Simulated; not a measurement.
# P2W: searching below the plain SCF

Plain starts of P2W have been run. Do the further runs listed below go lower? The cell (6 atoms) is P$_{2}$W in the deposited crystal structure (space group C2/m). Source: COD entry 1537276.

Method: DFT PBE, PAW, plane waves, scalar-relativistic.

## (1) The starting structure

Symmetry: C2/m, No. 12, monoclinic system. Conventional cell: a = 8.500 Å, b = 3.168 Å, c = 7.466 Å, α = 90.00°, β = 119.37°, γ = 90.00°. Around P (site symmetry m) lie 1 P at 2.19 Å and 3 W at 2.46 to 2.48 Å. P (site symmetry m) is surrounded by 5 W at 2.49 to 2.64 Å. Around W (site symmetry m) lie 8 P at 2.46 to 2.64 Å.

Structure file:

```xyz
6
Lattice="4.2500 -1.5840 0.0000 4.2500 1.5840 0.0000 -3.6613 0.0000 6.5066" Properties=species:S:1:pos:R:3 pbc="T T T"
P     1.0848    0.0000    0.1568
P     3.7539    0.0000    6.3498
P     3.6370    0.0000    2.5818
P     1.2017    0.0000    3.9248
W     6.0807    0.0000    1.9097
W    -1.2420    0.0000    4.5969
```

Atoms are counted from 1 in the order of input.yaml (W6 and so on).

Known so far: 8 plain starts ended in 1 state. The lowest came from “moments +- scaled by 0.5, plain SCF [W5 0.50, W6 -0.50 μB]”: non-magnetic, no gap on the k-mesh, free energy -23794.6678 eV.

Runs to come: parallel moments, default search for lower states; opposed moments +-, default search for lower states; the moments typed in its input, symmetry off, plain SCF; the moments typed in its input, standard search for lower states.

“Plain SCF” means no search for lower states. The default search lets the program follow hints of a lower state (another filling of open shells, a soft direction), where it sees any. The standard and full searches may also try other magnetic orders and fillings, and need not reach the lowest state. With a search on, the program may also reshape the start on open shells. 

Site moments are integrals over atomic spheres and don't add up to the total.

## (2) Parallel moments, default search for lower states

Contents of input.yaml:

```yaml
crystal:
  lattice:
    - [4.25, -1.584, 0.0]
    - [4.25, 1.584, 0.0]
    - [-3.66134, 0.0, 6.50659]
  atoms:
    - { symbol: P, position: [0.138, 0.138, 0.0241] }
    - { symbol: P, position: [0.862, 0.862, 0.9759] }
    - { symbol: P, position: [0.5988, 0.5988, 0.3968] }
    - { symbol: P, position: [0.4012, 0.4012, 0.6032] }
    - { symbol: W, position: [0.8418, 0.8418, 0.2935], spin: 1.0 }
    - { symbol: W, position: [0.1582, 0.1582, 0.7065], spin: 1.0 }
magnetization:
  spin_polarized: true
hamiltonian:
  xc: pbe
  pseudopotentials: { kind: paw }
basis:
  ecutwfc: 420
kpoints:
  mp_grid: { grid: [6, 6, 3] }
scf:
  occupations: { method: fermi_dirac, width: 0.02 }
output:
  forces: true
  stress: true
```

Log, cut to the lines that bear on the results:

```text
[...]
Pseudopotentials: kind: paw
Pseudopotential: P, paw, valence charge 5, recommended cutoff 420 eV (normal), P.paw
Pseudopotential: W, paw, valence charge 14, recommended cutoff 420 eV (normal), W.paw
Functional definition: PBE
[...]
Crystal: 6 atoms, lattice volume = 87.605 Å³
Basis set: ecut = 420 eV, 1737 PW (Γ), exchange–correlation on 64×64×100 points (8 copies of the dense FFT grid, shifted against one another)
Bands: 31, of which v1, the nominal top of the filled ones, is band 24 counted from 1 (23 counted from 0)
Symmetry: 4 space group operations
Space group: C2/m (ITA 12), of the structure as read, at distance tolerance 4.4e-5 Å
Magnetic group: BNS 12.58 (UNI 65), of the structure as read, at distance tolerance 4.4e-5 Å
k-points: 34 of 108
[...]
Starting moments: Σ|m| = 2 μB on 2 of 6 sites
[...]
SCF iter   1: F=—  HF=-23795.017063 eV  |F-HF|=—  |Δ(HF+E_count)|=         —  Δρ=3.34e-2 (↑3.34e-2 ↓2.55e-2)  dr2=1.57e0  dr2_m=2.53e-1  M=0.264 μB ∫|m|=0.414 μB  β_m=0.30  ethr=3.10e-3  ⟨swp⟩=6.8  Hψ=10324  notcnv=0
[...]
spin=Collinear: Kerker preconditioning applied to the charge; magnetization (m = ρ↑ − ρ↓) channel mixes plain (no charge-response kernel on spin).
[...]
SCF iter  10: F=-23794.667785 eV  HF=-23794.667785 eV  |F-HF|=1.96e-10  |Δ(HF+E_count)|=   1.03e-9  Δρ=3.59e-7 (↑3.32e-7 ↓3.59e-7)  dr2=5.64e-10  dr2_m=1.89e-12  M=-0.000 μB ∫|m|=0.000 μB  ethr=4.46e-11  ⟨swp⟩=2.0  Hψ=5660  notcnv=0
[...]
WARN: the starting moments were not kept: the SCF closed with an absolute magnetisation of 2.6e-6 μB, where they sum to 2 μB in size (2 sites). That is at most 0.1 of that sum. Measured as dr2_m measures the in/out step, that magnetisation stands 3.6e-13 eV from none, at or under the [...]
SCF converged after 10 iterations
Magnetization: -0.0000 μB (24.0000 up, 24.0000 down)
Absolute magnetization: 0.0000 μB (∫|ρ↑−ρ↓|, with the PAW one-centre terms)
Spin contamination: 0.0000 ħ² per cell (⟨S²⟩ above its minimum at these occupations)
Per-site moments (μB) at R_I (Å): [(-1.5199095068533627e-7, 0.9042304719907224), (-1.5199095060899586e-7, 0.9042304719907224), (-3.1246836936552786e-7, 1.029059452134829), (-3.1246836943638444e-7, 1.0290594521348289), (4.1295668628645967e-7, 1.0147327697913013), (4.1295668619721453e-7, [...]
Free energy (F): -23794.667785 eV
[...]
E sigma→0 (E₀):  -23794.666103 eV
Entropy (-TS):   -0.003365 eV (-0.561 meV/atom)
Fermi energy:    15.788109 eV
[... 28 lines left out: energy terms, forces, stress ...]
```

Wall time 5.1 s (2 threads of an Arm CPU, shared host); peak memory 0.45 GiB.

Nothing new: the 10 iterations lead to the state found in step 1 (non-magnetic).

## (3) Opposed moments +-, default search for lower states

input.yaml, as its differences from that of step 2:

```diff
@@ -11,3 +11,3 @@
     - { symbol: W, position: [0.8418, 0.8418, 0.2935], spin: 1.0 }
-    - { symbol: W, position: [0.1582, 0.1582, 0.7065], spin: 1.0 }
+    - { symbol: W, position: [0.1582, 0.1582, 0.7065], spin: -1.0 }
 magnetization:
```

Log, cut to the lines that bear on the results:

```text
[... 12 lines as in an earlier run ...]
Symmetry: 2 space group operations
Space group: Cm (ITA 8), of the structure as read, at distance tolerance 4.4e-5 Å
Magnetic group: BNS 12.60 (UNI 67), of the structure as read, at distance tolerance 4.4e-5 Å
k-points: 34 of 108 (time reversal used)
[... 6 lines as in an earlier run ...]
Starting moments: Σ|m| = 2 μB on 2 of 6 sites
Starting magnetic order: antiferromagnet; an inversion exchanges its spin sublattices: spin-degenerate at every k-point
[... 2 lines as in an earlier run ...]
SCF iter   1: F=—  HF=-23795.032669 eV  |F-HF|=—  |Δ(HF+E_count)|=         —  Δρ=3.00e-2 (↑3.00e-2 ↓3.00e-2)  dr2=1.57e0  dr2_m=2.67e-1  M=0.000 μB ∫|m|=0.324 μB  β_m=0.30  ethr=3.10e-3  ⟨swp⟩=6.3  Hψ=10273  notcnv=0
[...]
[... 1 line as in an earlier run ...]
[...]
SCF iter  10: F=-23794.667785 eV  HF=-23794.667785 eV  |F-HF|=9.09e-11  |Δ(HF+E_count)|=   1.98e-9  Δρ=3.76e-7 (↑3.76e-7 ↓3.72e-7)  dr2=5.65e-10  dr2_m=8.35e-12  M=0.000 μB ∫|m|=0.000 μB  ethr=7.56e-11  ⟨swp⟩=2.0  Hψ=5746  notcnv=0
[...]
WARN: the starting moments were not kept: the SCF closed with an absolute magnetisation of 6.5e-6 μB, where they sum to 2 μB in size (2 sites). That is at most 0.1 of that sum. Measured as dr2_m measures the in/out step, that magnetisation stands 2.7e-12 eV from none, at or under the [...]
SCF converged after 10 iterations
Magnetization: 0.0000 μB (24.0000 up, 24.0000 down)
Absolute magnetization: 0.0000 μB (∫|ρ↑−ρ↓|, with the PAW one-centre terms)
Spin contamination: 0.0000 ħ² per cell (⟨S²⟩ above its minimum at these occupations)
Per-site moments (μB) at R_I (Å): [(-1.0525234790917427e-7, 0.9042304719907224), (9.81450946815919e-8, 0.9042304719907224), (-1.9301233851099938e-7, 1.029059452134829), (1.9100956847754522e-7, 1.0290594521348289), (1.5809073954288443e-6, 1.0147327697913013), (-1.5252481823534742e-6, [...]
Free energy (F): -23794.667785 eV
[...]
E sigma→0 (E₀):  -23794.666103 eV
Entropy (-TS):   -0.003365 eV (-0.561 meV/atom)
Fermi energy:    15.788113 eV
[... 33 lines left out: energy terms, forces, stress, bands ...]
```

Run time: 29 s. Hardware: 2 threads of an Arm CPU, shared host; peak memory 0.49 GiB.

This is the state of step 1 again (non-magnetic), after 10 iterations.

## (4) The moments typed in its input, symmetry off, plain SCF

input.yaml, as its differences from that of step 3:

```diff
@@ -11,3 +11,4 @@
     - { symbol: W, position: [0.8418, 0.8418, 0.2935], spin: 1.0 }
-    - { symbol: W, position: [0.1582, 0.1582, 0.7065], spin: -1.0 }
+    - { symbol: W, position: [0.1582, 0.1582, 0.7065], spin: 1.0 }
+  symmetry: { detect: false, time_reversal: true }
 magnetization:
@@ -23,2 +24,3 @@
   occupations: { method: fermi_dirac, width: 0.02 }
+  lower_state_search: "off"
 output:
```

Log, cut to the lines that bear on the results:

```text
[... 12 lines as in an earlier run ...]
Symmetry: 1 space group operations
k-points: 56 of 108 (time reversal used)
[... 6 lines as in an earlier run ...]
Starting moments: Σ|m| = 2 μB on 2 of 6 sites
[... 2 lines as in an earlier run ...]
SCF iter   1: F=—  HF=-23794.838634 eV  |F-HF|=—  |Δ(HF+E_count)|=         —  Δρ=3.85e-2 (↑3.85e-2 ↓3.17e-2)  dr2=1.55e0  dr2_m=5.65e-1  M=0.278 μB ∫|m|=0.509 μB  β_m=0.30  ethr=3.10e-3  ⟨swp⟩=6.9  Hψ=17043  notcnv=0
[...]
[... 1 line as in an earlier run ...]
[...]
spin-set hold released at iteration 7 (site moments contracting): the magnetisation degrees of freedom join the quasi-Newton model from the next iteration; the mixer history was flushed
[...]
SCF iter  14: F=-23794.667785 eV  HF=-23794.667785 eV  |F-HF|=4.37e-11  |Δ(HF+E_count)|=   1.49e-9  Δρ=2.07e-7 (↑1.91e-7 ↓2.07e-7)  dr2=2.45e-11  dr2_m=2.82e-11  M=0.000 μB ∫|m|=0.000 μB  ethr=1.00e-12  ⟨swp⟩=1.0  Hψ=9693  notcnv=0
WARN: the starting moments were not kept: the SCF closed with an absolute magnetisation of 1.2e-5 μB, where they sum to 2 μB in size (2 sites). That is at most 0.1 of that sum. Measured as dr2_m measures the in/out step, that magnetisation stands 8.3e-12 eV from none, at or under the [...]
SCF converged after 14 iterations
Magnetization: 0.0000 μB (24.0000 up, 24.0000 down)
Absolute magnetization: 0.0000 μB (∫|ρ↑−ρ↓|, with the PAW one-centre terms)
Spin contamination: 0.0000 ħ² per cell (⟨S²⟩ above its minimum at these occupations)
Per-site moments (μB) at R_I (Å): [(8.573382844380197e-7, 0.9042304719907224), (8.573763842731219e-7, 0.9042304719907224), (1.4904998316302822e-6, 1.029059452134829), (1.4903278242890842e-6, 1.0290594521348289), (-3.3059504619012124e-7, 1.0147327697913013), (-3.312839011490587e-7, [...]
Free energy (F): -23794.667785 eV
[...]
E sigma→0 (E₀):  -23794.666103 eV
Entropy (-TS):   -0.003365 eV (-0.561 meV/atom)
Fermi energy:    15.788110 eV
[... 28 lines left out: energy terms, forces, stress ...]
```

Run time: 19 s. Hardware: 2 threads of an Arm CPU, shared host; peak memory 0.48 GiB.

This is the state of step 1 again (non-magnetic), after 14 iterations.

## (5) The moments typed in its input, standard search for lower states

input.yaml, as its differences from that of step 4:

```diff
@@ -12,3 +12,2 @@
     - { symbol: W, position: [0.1582, 0.1582, 0.7065], spin: 1.0 }
-  symmetry: { detect: false, time_reversal: true }
 magnetization:
@@ -24,3 +23,3 @@
   occupations: { method: fermi_dirac, width: 0.02 }
-  lower_state_search: "off"
+  lower_state_search: standard
 output:
```

Log, cut to the lines that bear on the results:

```text
the run goes by scf.lower_state_search standard: where its kind and settings allow, a search for a lower-energy state can add stability tests and further SCF calculations, which can take several times, in some runs tens of times, as long as the SCF (see the manual's entry of the key); [...]
[... 22 lines as in an earlier run ...]
Starting moments: Σ|m| = 2 μB on 2 of 6 sites
[... 2 lines as in an earlier run ...]
SCF iter   1: F=—  HF=-23795.017063 eV  |F-HF|=—  |Δ(HF+E_count)|=         —  Δρ=3.34e-2 (↑3.34e-2 ↓2.55e-2)  dr2=1.57e0  dr2_m=2.53e-1  M=0.264 μB ∫|m|=0.414 μB  β_m=0.30  ethr=3.10e-3  ⟨swp⟩=6.8  Hψ=10324  notcnv=0
[...]
[... 1 line as in an earlier run ...]
[...]
an SCF from antiferromagnetic starting moments (0.00, 0.00, 0.00, 0.00, 1.00, -1.00 Bohr magnetons, atom by atom) was not made: its moments, laid on the density of the state that the run had reached, fell there by over a half in the first pass, or by over a fifth in the second: that state stands
[... 1 line as in an earlier run ...]
SCF converged after 10 iterations
Magnetization: -0.0000 μB (24.0000 up, 24.0000 down)
Absolute magnetization: 0.0000 μB (∫|ρ↑−ρ↓|, with the PAW one-centre terms)
Spin contamination: 0.0000 ħ² per cell (⟨S²⟩ above its minimum at these occupations)
Per-site moments (μB) at R_I (Å): [(-1.5199095068533627e-7, 0.9042304719907224), (-1.5199095060899586e-7, 0.9042304719907224), (-3.1246836936552786e-7, 1.029059452134829), (-3.1246836943638444e-7, 1.0290594521348289), (4.1295668628645967e-7, 1.0147327697913013), (4.1295668619721453e-7, [...]
Free energy (F): -23794.667785 eV
[...]
E sigma→0 (E₀):  -23794.666103 eV
Entropy (-TS):   -0.003365 eV (-0.561 meV/atom)
Fermi energy:    15.788109 eV
[... 28 lines left out: energy terms, forces, stress ...]
```

It took 6.8 s on 2 threads of an Arm CPU, shared host; peak memory 0.46 GiB.

Nothing new: the 10 iterations lead to the state found in step 1 (non-magnetic).

## (6) The runs side by side

```
step  iterations  state  moments of W5 W6 (μB)  total (μB)  gap (eV)  pressure (GPa)  above lowest (meV/atom)
   1          14      1              0.00 0.00        0.00      none             3.4                      0.0
   2          10      1              0.00 0.00        0.00      none             3.4                      0.0
   3          10      1              0.00 0.00        0.00      none             3.4                      0.0
   4          14      1              0.00 0.00        0.00      none             3.4                      0.0
   5          10      1              0.00 0.00        0.00      none             3.4                      0.0
```

States are numbered from the lowest. Starts by step: 2 parallel moments, default search for lower states; 3 opposed moments +-, default search for lower states; 4 the moments typed in its input, symmetry off, plain SCF; 5 the moments typed in its input, standard search for lower states. Step 1 is the best of the earlier plain starts.

The 4 runs of this session took 59 s in all, from 5.1 s to 29 s each.

Decimal logarithm of the largest residual (eV) by iteration, counted through all cycles of a run:

```
iteration  step 2  step 3  step 4  step 5
        1     0.2     0.2     0.2     0.2
        2     0.0     0.0     0.0     0.0
        3    -0.9    -0.9    -0.8    -0.9
        4    -2.0    -1.9    -1.1    -2.0
        5    -3.0    -3.0    -1.3    -3.0
        6    -3.6    -3.6    -1.6    -3.6
        7    -4.6    -4.7    -1.8    -4.6
        8    -6.6    -6.6    -2.1    -6.6
        9    -7.7    -7.4    -3.9    -7.7
       10    -9.2    -9.2    -4.7    -9.2
       12       -       -    -7.3       -
       13       -       -    -9.2       -
       14       -       -   -10.5       -
```

## (7) Results

| quantity | value |
| --- | --- |
| distinct states | 1 from 5 converged runs, the best start of step 1 counted |
| lowest state | non-magnetic |
| total moment | 0.00 μB per cell |
| gap on the k-mesh | none |
| pressure | 3.4 GPa |
| largest force | 0.153 eV/Å |

In words: No run goes below the best plain start. 5 runs converged, all to one state. A lower state than any found can't be excluded.
